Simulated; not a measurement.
**The palladium atom (singlet): density functionals in def2-SVP**

What do functionals of several rungs give for the palladium atom (singlet)?

Computed with an electronic-structure code, Gaussian basis. Level: def2-SVP, all electrons in the functionals, frozen cores in the correlation of double hybrids and RPA.

To be run: SPW92, PBE, BLYP, revPBE, r2SCAN, B97M-V, PBE0, B3LYP, r2SCANh, r2SCAN0, BHLYP, CAM-B3LYP, wB97X-V, wB97M-V, HSE06, B2PLYP, PBE-QIDH, RPA-PBE.

### Step 1. The atom

A free atom, in its lowest state of this spin that the program finds. No spin-orbit coupling is included. Elements past krypton take def2 core potentials.

1 atom, charge 0, spin multiplicity 1.

No dispersion term is added; B97M-V, wB97X-V, wB97M-V hold VV10 nonlocal correlation. B3LYP takes the VWN-RPA correlation. HSE06 is the plane-wave form.

### Step 2. SPW92 (restricted)

in.yaml

```yaml
crystal:
  periodic: [false, false, false]
  atoms:
    - {symbol: Pd, position_ang: [0.000000, 0.000000, 0.000000]}
basis:
  gaussian: {orbitals: def2-SVP}
hamiltonian: {xc: {name: SPW92}}
```

Command:

```bash
dft run in.yaml --threads 1 --pin off --events-out ev --progress --plain --max-ram 2393MiB
```

Log:

```text
Functional definition: SPW92
  name "SPW92"
  cite "Dirac, Proc. Camb. Phil. Soc. 26, 376 (1930) doi:10.1017/S0305004100016108"
  cite "Slater, Phys. Rev. 81, 385 (1951) doi:10.1103/PhysRev.81.385"
  cite "Perdew & Wang, Phys. Rev. B 45, 13244 (1992) doi:10.1103/PhysRevB.45.13244"
  exchange = slater_x
  correlation = pw_c
284 factors; their error is unknown
mean field evaluation 1: about -3466.9416 eV, gradient 4.3e1 eV
mean field evaluation 2: about -3176.3714 eV, gradient 2.3e2 eV
mean field evaluation 4: about -3471.5925 eV, gradient 1.1e1 eV
mean field evaluation 8: about -3472.0361 eV, gradient 6.0e-2 eV
mean field evaluation 16: about -3472.0347 eV, gradient 5.3e-5 eV
mean field evaluation 32: about -3466.3981 eV, gradient 6.4e-4 eV
mean field evaluation 64: about -3466.2576 eV, gradient 6.3e0 eV
mean field -3472.03470403 eV, -127.5949219434 hartree, gradient 5.4e-5 eV, S^2 0.000000; 2 other end points of the search recorded, 0 dependent functions left out
reference -3472.03471829 eV, -127.5949224676 hartree; 9, 9 occupied and 22, 22 virtual orbitals, 284 factors
Total energy: -3472.03471829 eV, -127.5949224676 hartree
```

It took 1.2 s on 1 thread of Intel Xeon Platinum 8259CL at 2.50GHz, shared host.

### Step 3. PBE (restricted)

Changes to in.yaml since step 2:

```diff
@@ -6,2 +6,3 @@
   gaussian: {orbitals: def2-SVP}
-hamiltonian: {xc: {name: SPW92}}
+hamiltonian: {xc: {name: PBE}}
+output: {orbitals: {seedname: orbitals}}
```

Same command.

Log:

```text
Functional definition: PBE
  name "PBE"
  cite "Perdew, Burke & Ernzerhof, Phys. Rev. Lett. 77, 3865 (1996) doi:10.1103/PhysRevLett.77.3865"
  parent pbe
  parameter kappa = 0.804
  parameter beta = 0.06672455060314922
  exchange = pbe_x(kappa = kappa, mu = beta*pi^2/3)
  correlation = pbe_c(beta = beta)
284 factors; their error is unknown
mean field evaluation 1: about -3473.2164 eV, gradient 4.6e1 eV
mean field evaluation 2: about -3173.3945 eV, gradient 2.4e2 eV
mean field evaluation 4: about -3478.6850 eV, gradient 8.2e0 eV
mean field evaluation 8: about -3478.9092 eV, gradient 2.4e-2 eV
mean field evaluation 16: about -3478.9078 eV, gradient 3.2e-5 eV
mean field evaluation 32: about -3473.2234 eV, gradient 8.3e-4 eV
mean field evaluation 64: about -3478.7439 eV, gradient 4.1e0 eV
mean field -3478.90778140 eV, -127.8475028782 hartree, gradient 3.2e-5 eV, S^2 0.000000; 5 other end points of the search recorded, 0 dependent functions left out
reference -3478.90779702 eV, -127.8475034520 hartree; 9, 9 occupied and 22, 22 virtual orbitals, 284 factors
Total energy: -3478.90779702 eV, -127.8475034520 hartree
```

Wall time 2.1 s (1 thread of Intel Xeon Platinum 8259CL at 2.50GHz, shared host).

### Step 4. BLYP (restricted)

in.yaml

```yaml
crystal:
  periodic: [false, false, false]
  atoms:
    - {symbol: Pd, position_ang: [0.000000, 0.000000, 0.000000]}
basis:
  gaussian: {orbitals: def2-SVP}
hamiltonian: {xc: {name: BLYP}}
```

The command is unchanged.

Log, cut to the lines that bear on the results:

```text
Functional definition: BLYP
  name "BLYP"
  cite "Becke, Phys. Rev. A 38, 3098 (1988) doi:10.1103/PhysRevA.38.3098"
  cite "Lee, Yang & Parr, Phys. Rev. B 37, 785 (1988) doi:10.1103/PhysRevB.37.785"
[...]
284 factors; their error is unknown
[...]
mean field -3477.79235621 eV, -127.8065117586 hartree, gradient 3.0e-5 eV, S^2 0.000000; 6 other end points of the search recorded, 0 dependent functions left out
reference -3477.79252742 eV, -127.8065180502 hartree; 9, 9 occupied and 22, 22 virtual orbitals, 284 factors
Total energy: -3477.79252742 eV, -127.8065180502 hartree
```

Wall time 2.5 s (1 thread of Intel Xeon Platinum 8259CL at 2.50GHz, shared host).

### Step 5. revPBE (restricted)

Changes to in.yaml since step 4:

```diff
@@ -6,2 +6,2 @@
   gaussian: {orbitals: def2-SVP}
-hamiltonian: {xc: {name: BLYP}}
+hamiltonian: {xc: {name: revPBE}}
```

The command is unchanged.

Log, cut to the lines that bear on the results:

```text
Functional definition: revPBE
  name "revPBE"
  cite "Zhang & Yang, Phys. Rev. Lett. 80, 890 (1998) doi:10.1103/PhysRevLett.80.890"
  cite "Perdew, Burke & Ernzerhof, Phys. Rev. Lett. 77, 3865 (1996) doi:10.1103/PhysRevLett.77.3865"
[...]
284 factors; their error is unknown
[...]
mean field -3480.19456703 eV, -127.8947913778 hartree, gradient 3.5e-5 eV, S^2 0.000000; 2 other end points of the search recorded, 0 dependent functions left out
reference -3480.19458663 eV, -127.8947920981 hartree; 9, 9 occupied and 22, 22 virtual orbitals, 284 factors
Total energy: -3480.19458663 eV, -127.8947920981 hartree
```

Wall time 1.7 s (1 thread of Intel Xeon Platinum 8259CL at 2.50GHz, shared host).

### Step 6. r2SCAN (restricted)

Changes to in.yaml since step 5:

```diff
@@ -6,2 +6,2 @@
   gaussian: {orbitals: def2-SVP}
-hamiltonian: {xc: {name: revPBE}}
+hamiltonian: {xc: {name: r2SCAN}}
```

The command is unchanged.

Log:

```text
Functional definition: r2SCAN
  name "r2SCAN"
  cite "Furness, Kaplan, Ning, Perdew & Sun, J. Phys. Chem. Lett. 11, 8208 (2020) doi:10.1021/acs.jpclett.0c02405"
  cite "Furness, Kaplan, Ning, Perdew & Sun, J. Phys. Chem. Lett. 11, 9248 (2020) doi:10.1021/acs.jpclett.0c03077"
  parent r2scan
  parameter k0 = 0.174
  parameter k1 = 0.065
  parameter a1 = 4.9479
  exchange = r2scan_x(k0 = k0, k1 = k1, a1 = a1)
  correlation = r2scan_c
284 factors; their error is unknown
mean field evaluation 1: about -3473.8360 eV, gradient 4.5e1 eV
mean field evaluation 2: about -3177.2878 eV, gradient 2.3e2 eV
mean field evaluation 4: about -3479.2536 eV, gradient 6.5e0 eV
mean field evaluation 8: about -3479.3493 eV, gradient 3.0e-2 eV
mean field evaluation 16: about -3478.3358 eV, gradient 6.2e0 eV
mean field -3479.34926369 eV, -127.8637270528 hartree, gradient 8.9e-5 eV, S^2 0.000000; 1 other end points of the search recorded, 0 dependent functions left out
reference -3479.34926767 eV, -127.8637271993 hartree; 9, 9 occupied and 22, 22 virtual orbitals, 284 factors
Total energy: -3479.34926767 eV, -127.8637271993 hartree
```

Wall time 1.7 s (1 thread of Intel Xeon Platinum 8259CL at 2.50GHz, shared host).

### Step 7. B97M-V (restricted)

Changes to in.yaml since step 6:

```diff
@@ -6,2 +6,2 @@
   gaussian: {orbitals: def2-SVP}
-hamiltonian: {xc: {name: r2SCAN}}
+hamiltonian: {xc: {name: B97M-V}}
```

Same command.

Log, cut to the lines that bear on the results:

```text
Functional definition: B97M-V
  name "B97M-V"
  cite "Mardirossian & Head-Gordon, J. Chem. Phys. 142, 074111 (2015) doi:10.1063/1.4907719"
  cite "Becke, J. Chem. Phys. 107, 8554 (1997) doi:10.1063/1.475007"
  cite "Vydrov & Van Voorhis, J. Chem. Phys. 133, 244103 (2010) doi:10.1063/1.3521275"
  # Of w^i u^j: cxij and so on, Table III.
[...]
  gx(w, u) = cx00 + cx01*u + cx02*u^2 + (cx10 + cx11*u)*w
  gss(w, u) = css00 + css02*u^2 + css10*w + (css32*w^3 + css42*w^4)*u^2
  gos(w, u) = cos00 + cos01*u + cos03*u^3 + cos10*w + cos32*w^3*u^2
[...]
      + integral(e_c_pw_mod_opposite_spin*gos(b97_w_opposite, b97_u_opposite)) + vv10(b, c)
284 factors; their error is unknown
[...]
mean field -3477.97883019 eV, -127.8133645509 hartree, gradient 5.9e-6 eV, S^2 0.000000; 4 other end points of the search recorded, 0 dependent functions left out
reference -3477.97885299 eV, -127.8133653888 hartree; 9, 9 occupied and 22, 22 virtual orbitals, 284 factors
Total energy: -3477.97885299 eV, -127.8133653888 hartree
```

Wall time 4 s (1 thread of Intel Xeon Platinum 8259CL at 2.50GHz, shared host).

### Step 8. PBE0 (restricted)

Changes to in.yaml since step 7:

```diff
@@ -6,2 +6,3 @@
   gaussian: {orbitals: def2-SVP}
-hamiltonian: {xc: {name: B97M-V}}
+hamiltonian: {xc: {name: PBE0}}
+output: {orbitals: {seedname: orbitals}}
```

Launched as before.

Log:

```text
Functional definition: PBE0
  name "PBE0"
  cite "Adamo & Barone, J. Chem. Phys. 110, 6158 (1999) doi:10.1063/1.478522"
  cite "Perdew, Burke & Ernzerhof, Phys. Rev. Lett. 77, 3865 (1996) doi:10.1103/PhysRevLett.77.3865"
  parent pbe
  parameter a = 0.25
  parameter kappa = 0.804
  parameter beta = 0.06672455060314922
  exchange = (1 - a)*pbe_x(kappa = kappa, mu = beta*pi^2/3) + a*exact_x
  correlation = pbe_c(beta = beta)
226 factors; integrals over basis functions are off by at most 7.3e-5 eV
mean field evaluation 1: about -3472.8963 eV, gradient 4.5e1 eV
mean field evaluation 2: about -3174.6436 eV, gradient 2.3e2 eV
mean field evaluation 4: about -3478.2174 eV, gradient 6.0e0 eV
mean field evaluation 8: about -3478.2987 eV, gradient 3.5e-2 eV
mean field -3478.29868690 eV, -127.8251190680 hartree, gradient 5.1e-5 eV, S^2 0.000000; 0 other end points of the search recorded, 0 dependent functions left out
reference -3478.29869915 eV, -127.8251195183 hartree; 9, 9 occupied and 22, 22 virtual orbitals, 226 factors
Total energy: -3478.29869915 eV, -127.8251195183 hartree
```

It took 0.48 s on 1 thread of Intel Xeon Platinum 8259CL at 2.50GHz, shared host.

### Step 9. B3LYP (restricted)

in.yaml

```yaml
crystal:
  periodic: [false, false, false]
  atoms:
    - {symbol: Pd, position_ang: [0.000000, 0.000000, 0.000000]}
basis:
  gaussian: {orbitals: def2-SVP}
hamiltonian: {xc: {name: B3LYP}}
```

Same command.

Log, cut to the lines that bear on the results:

```text
Functional definition: B3LYP
  name "B3LYP"
  cite "Stephens, Devlin, Chabalowski & Frisch, J. Phys. Chem. 98, 11623 (1994) doi:10.1021/j100096a001"
  cite "Becke, Phys. Rev. A 38, 3098 (1988) doi:10.1103/PhysRevA.38.3098"
  cite "Lee, Yang & Parr, Phys. Rev. B 37, 785 (1988) doi:10.1103/PhysRevB.37.785"
  cite "Vosko, Wilk & Nusair, Can. J. Phys. 58, 1200 (1980) doi:10.1139/p80-159"
[...]
226 factors; integrals over basis functions are off by at most 7.3e-5 eV
[...]
mean field -3479.88579581 eV, -127.8834442445 hartree, gradient 1.4e-5 eV, S^2 0.000000; 0 other end points of the search recorded, 0 dependent functions left out
reference -3479.88592603 eV, -127.8834490302 hartree; 9, 9 occupied and 22, 22 virtual orbitals, 226 factors
Total energy: -3479.88592603 eV, -127.8834490302 hartree
```

It took 0.9 s on 1 thread of Intel Xeon Platinum 8259CL at 2.50GHz, shared host.

### Step 10. r2SCANh (restricted)

Changes to in.yaml since step 9:

```diff
@@ -6,2 +6,2 @@
   gaussian: {orbitals: def2-SVP}
-hamiltonian: {xc: {name: B3LYP}}
+hamiltonian: {xc: {name: r2SCANh}}
```

Same command.

Log, cut to the lines that bear on the results:

```text
Functional definition: r2SCANh
  name "r2SCANh"
  cite "Bursch, Neugebauer, Ehlert & Grimme, J. Chem. Phys. 156, 134105 (2022) doi:10.1063/5.0086040"
  cite "Furness, Kaplan, Ning, Perdew & Sun, J. Phys. Chem. Lett. 11, 8208 (2020) doi:10.1021/acs.jpclett.0c02405"
  cite "Furness, Kaplan, Ning, Perdew & Sun, J. Phys. Chem. Lett. 11, 9248 (2020) doi:10.1021/acs.jpclett.0c03077"
  parent r2scan
[...]
284 factors; their error is unknown
[...]
mean field -3478.94242393 eV, -127.8487759677 hartree, gradient 1.3e-5 eV, S^2 0.000000; 0 other end points of the search recorded, 0 dependent functions left out
reference -3478.94242760 eV, -127.8487761023 hartree; 9, 9 occupied and 22, 22 virtual orbitals, 284 factors
Total energy: -3478.94242760 eV, -127.8487761023 hartree
```

Wall time 0.97 s (1 thread of Intel Xeon Platinum 8259CL at 2.50GHz, shared host).

[end of part 1 of 2]
